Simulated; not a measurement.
**CH₈Ge₂: reading failed and doubtful runs**

Aim: try 3 inputs for CH₈Ge₂ as typed, read how each ends, and find what has to change.

Method: the settings change from run to run; program: unnamed code, Gaussian basis.

**1. The geometry**

The structure was relaxed beforehand with PBE0-D4 in a triple-zeta def2 set.

SMILES `[GeH3][CH2][GeH3]`, 11 atoms, charge 0, spin multiplicity 1.

Atoms are counted from 1 here; the program's logs count them from 0.

Bond lengths: Ge1–C2 1.955 Å, Ge1–H4 1.540 Å, Ge1–H5 1.539 Å, Ge1–H6 1.539 Å, C2–Ge3 1.955 Å, C2–H7 1.092 Å, C2–H8 1.092 Å, Ge3–H9 1.539 Å, Ge3–H10 1.539 Å, Ge3–H11 1.540 Å. Angles: C2–Ge1–H4 110.7°, C2–Ge1–H5 109.9°, C2–Ge1–H6 109.9°, H4–Ge1–H5 108.8°, H4–Ge1–H6 108.8°, H5–Ge1–H6 108.7°, Ge1–C2–Ge3 113.8°, Ge1–C2–H7 108.8°, Ge1–C2–H8 108.8°, Ge3–C2–H7 108.8°, Ge3–C2–H8 108.8°, H7–C2–H8 107.6°, C2–Ge3–H9 109.9°, C2–Ge3–H10 109.9°, C2–Ge3–H11 110.7°, H9–Ge3–H10 108.7°, H9–Ge3–H11 108.8°, H10–Ge3–H11 108.8°.

**2. Attempt 1**

Contents of in.yaml:

```yaml
crystal:
  periodic: [false, false, false]
  atoms:
    - {symbol: Ge, position_ang: [-2.461502, 2.326896, -1.295314]}
    - {symbol: C, position_ang: [-0.613883, -1.519604, -0.758514]}
    - {symbol: Ge, position_ang: [2.867449, -1.436130, 1.765527]}
    - {symbol: H, position_ang: [-5.176417, 2.078713, -3.305611]}
    - {symbol: H, position_ang: [-0.255648, 4.478489, -2.698515]}
    - {symbol: H, position_ang: [-3.430905, 3.567484, 1.702236]}
    - {symbol: H, position_ang: [0.009544, -2.387590, -2.911055]}
    - {symbol: H, position_ang: [-2.225141, -3.028038, 0.192231]}
    - {symbol: H, position_ang: [2.033265, -0.291762, 4.841020]}
    - {symbol: H, position_ang: [5.203745, 0.623699, 0.437758]}
    - {symbol: H, position_ang: [4.193590, -4.537557, 2.075555]}
basis:
  gaussian: {orbitals: cc-pVTZ}
hamiltonian: {xc: {name: HSE06}, dispersion: d4}
accuracy: high
```

The run is started by

```
$ dft run in.yaml --threads 4 --pin off --events-out ev --progress --plain --max-ram 10444MiB
```

Standard output:

```text
Functional definition: HSE06
  name "HSE06"
  cite "Heyd, Scuseria & Ernzerhof, J. Chem. Phys. 118, 8207 (2003) doi:10.1063/1.1564060"
  cite "Krukau, Vydrov, Izmaylov & Scuseria, J. Chem. Phys. 125, 224106 (2006) doi:10.1063/1.2404663"
  cite "Heyd & Scuseria, J. Chem. Phys. 120, 7274 (2004) doi:10.1063/1.1668634"
  cite "Ernzerhof & Perdew, J. Chem. Phys. 109, 3313 (1998) doi:10.1063/1.476928"
  cite "Perdew, Burke & Ernzerhof, Phys. Rev. Lett. 77, 3865 (1996) doi:10.1103/PhysRevLett.77.3865"
  parent pbe
  parameter a = 0.25
  parameter omega = 0.11/bohr
  # The whole range is PBE's own exchange, as in plane waves. The composition of these papers is wPBEh.
  exchange = pbe_x - a*pbe_x_sr(omega) + a*exact_x_sr(omega)
  correlation = pbe_c
3102 factors; integrals over basis functions are off by at most 2.6e-7 eV
200 factors; integrals over basis functions are off by at most 1.3e-9 eV
mean field evaluation 1: about -114137.9769 eV, gradient 4.2e1 eV
mean field evaluation 2: about -113948.4838 eV, gradient 1.8e2 eV
mean field evaluation 4: about -114077.4142 eV, gradient 1.1e2 eV
mean field evaluation 8: about -114151.8732 eV, gradient 2.3e-1 eV
mean field evaluation 16: about -114151.8825 eV, gradient 2.9e-8 eV
mean field evaluation 32: about -114136.0577 eV, gradient 4.9e1 eV
mean field evaluation 64: about -114149.1778 eV, gradient 7.7e0 eV
mean field evaluation 96: about -114150.7814 eV, gradient 3.6e0 eV
mean field evaluation 128: about -114151.1563 eV, gradient 1.6e0 eV
mean field -114151.88248088 eV, -4195.0043062474 hartree, gradient 9.4e-8 eV, S^2 0.000000; 6 other end points of the search recorded, 0 dependent functions left out
reference -114151.88248863 eV, -4195.0043065320 hartree; 39, 39 occupied and 189, 189 virtual orbitals, 3102 factors
Total energy: -114152.00631962 eV, -4195.0088572371 hartree
```

Run time: 37 s. Hardware: 4 threads of Arm Neoverse V2, shared host; peak memory 1 GiB.

**Diagnosis.** The run converged, but a converged run isn't a right one. The geometry is stretched to more than twice its size. The shortest distance is 2.40 Å (C2–H8), against 1.09 Å in the relaxed molecule. Its energy is no property of the relaxed molecule. Cure: use the relaxed coordinates.

**3. Attempt 2**

Contents of in.yaml:

```yaml
crystal:
  periodic: [false, false, false]
  atoms:
    - {symbol: Ge, position_ang: [-1.118865, 1.057680, -0.588779]}
    - {symbol: C, position_ang: [-0.279038, -0.690729, -0.344779]}
    - {symbol: Ge, position_ang: [1.303386, -0.652786, 0.802512]}
    - {symbol: H, position_ang: [-2.352917, 0.944870, -1.502551]}
    - {symbol: H, position_ang: [-0.116204, 2.035677, -1.226598]}
    - {symbol: H, position_ang: [-1.559502, 1.621584, 0.773744]}
    - {symbol: H, position_ang: [0.004338, -1.085268, -1.323207]}
    - {symbol: H, position_ang: [-1.011428, -1.376381, 0.087378]}
    - {symbol: H, position_ang: [0.924211, -0.132619, 2.200464]}
    - {symbol: H, position_ang: [2.365339, 0.283500, 0.198981]}
    - {symbol: H, position_ang: [1.906177, -2.062526, 0.943434]}
basis:
  gaussian: {orbitals: STO-3G, final_grid: {core_spheres: 1, valence_spheres: 1, degree: 5}}
hamiltonian: {xc: {name: wB97M-V}}
output: {forces: true}
```

Same command.

Standard output, shortened:

```text
Functional definition: wB97M-V
  name "wB97M-V"
  cite "Mardirossian & Head-Gordon, J. Chem. Phys. 144, 214110 (2016) doi:10.1063/1.4952647"
  cite "Becke, J. Chem. Phys. 107, 8554 (1997) doi:10.1063/1.475007"
  cite "Vydrov & Van Voorhis, J. Chem. Phys. 133, 244103 (2010) doi:10.1063/1.3521275"
  # Of w^i u^j: cxij and so on, Table III.
[...]
  gx(w, u) = 1 - cx + cx01*u + cx10*w
  gss(w, u) = css00 + css04*u^4 + css10*w + css20*w^2 + css43*w^4*u^3
  gos(w, u) = cos00 + cos10*w + (cos20 + cos21*u)*w^2 + (cos60 + cos61*u)*w^6
[...]
      + integral(e_c_pw_mod_opposite_spin*gos(b97_w_opposite, b97_u_opposite)) + vv10(b, c)
545 factors; integrals over basis functions are off by at most 2.6e-5 eV
190 factors; integrals over basis functions are off by at most 1.0e-6 eV
[...]
Atom 1 at    -0.279038    -0.690729    -0.344779 Å, force    -0.910799    -2.196612    -1.115004 eV/Å
Atom 2 at     1.303386    -0.652786     0.802512 Å, force     2.120942    -1.005021     1.322253 eV/Å
Atom 3 at    -2.352917     0.944870    -1.502551 Å, force     2.821122    -0.476972     1.932847 eV/Å
Atom 4 at    -0.116204     2.035677    -1.226598 Å, force    -2.267782    -1.703348     1.974519 eV/Å
Atom 5 at    -1.559502     1.621584     0.773744 Å, force     1.388516    -0.646623    -3.090454 eV/Å
Atom 6 at     0.004338    -1.085268    -1.323207 Å, force    -0.779775     1.398832     3.077522 eV/Å
Atom 7 at    -1.011428    -1.376381     0.087378 Å, force     2.311940     2.284574    -1.216465 eV/Å
Atom 8 at     0.924211    -0.132619     2.200464 Å, force     1.312312    -0.591247    -3.133765 eV/Å
Atom 9 at     2.365339     0.283500     0.198981 Å, force    -2.343936    -1.651293     1.930510 eV/Å
Atom 10 at     1.906177    -2.062526     0.943434 Å, force    -1.847158     2.819641    -0.748364 eV/Å
Dipole moment:    -0.004530    -0.011022    -0.005662 e Å
```

It took 3.3 s on 4 threads of Arm Neoverse V2, shared host.

**Diagnosis.** The run converged, but a converged run isn't a right one. The integration grid is far too coarse. The minimal basis stays a large error of its own. Its energy carries the error of the grid. To mend it, drop final_grid and take the default grid.

**4. Attempt 3**

Contents of in.yaml:

```yaml
crystal:
  periodic: [false, false, false]
  atoms:
    - {symbol: Ge, position_ang: [-1.122767, 1.084524, -0.586476]}
    - {symbol: C, position_ang: [-0.243391, -0.722003, -0.349355]}
    - {symbol: Ge, position_ang: [1.275827, -0.633584, 0.785855]}
    - {symbol: H, position_ang: [-2.332888, 0.946116, -1.532672]}
    - {symbol: H, position_ang: [-0.146647, 2.022261, -1.275134]}
    - {symbol: H, position_ang: [-1.532477, 1.606364, 0.741506]}
    - {symbol: H, position_ang: [0.045840, -1.080032, -1.348064]}
    - {symbol: H, position_ang: [-1.055052, -1.308563, 0.066766]}
    - {symbol: H, position_ang: [0.960406, -0.144383, 2.222780]}
    - {symbol: H, position_ang: [2.350078, 0.303899, 0.227799]}
    - {symbol: H, position_ang: [1.899902, -2.050949, 0.975162]}
basis:
  gaussian: {orbitals: ANO-RCC-VTZP, point_charges: [{charge: 0.50, position_ang: [5.993, -0.920, 0.018]}]}
magnetization: {spin_polarized: true, initial_magnetization: 3}
hamiltonian: {xc: {name: LC-wPBE}}
scf: {lower_state_search: off}
```

Same command.

Standard output:

```text
Error: a molecule whose nuclei and cores have a total charge of 78 cannot have a net charge of 0 together with 3 unpaired electrons
```

Run time: 0.05 s. Hardware: 4 threads of Arm Neoverse V2, shared host.

What is wrong: The program refused the input. The number of unpaired electrons doesn't fit the electron count. Its coordinates are also moved off the relaxed structure (shortest distance 1.08 Å, against 1.09 Å), and have to be restored too. Fix: make charge and initial_magnetization agree: an even electron count takes an even number of unpaired electrons, and remove the point charge.

**5. Summary**

```tsv
attempt	level	ended	cause	time
1	HSE06/cc-pVTZ	converged	the geometry is stretched to more than twice its size	37 s
2	wB97M-V/STO-3G	converged	the integration grid is far too coarse	3.3 s
3	LC-wPBE/ANO-RCC-VTZP	refused	the number of unpaired electrons doesn't fit the electron count	0.05 s
```

**Reading.** 2 converged, 1 refused. A refusal costs next to no computing time. The dangerous case is the input that converges on a wrong geometry, charge, spin, basis or grid: often only a look at the input shows it.
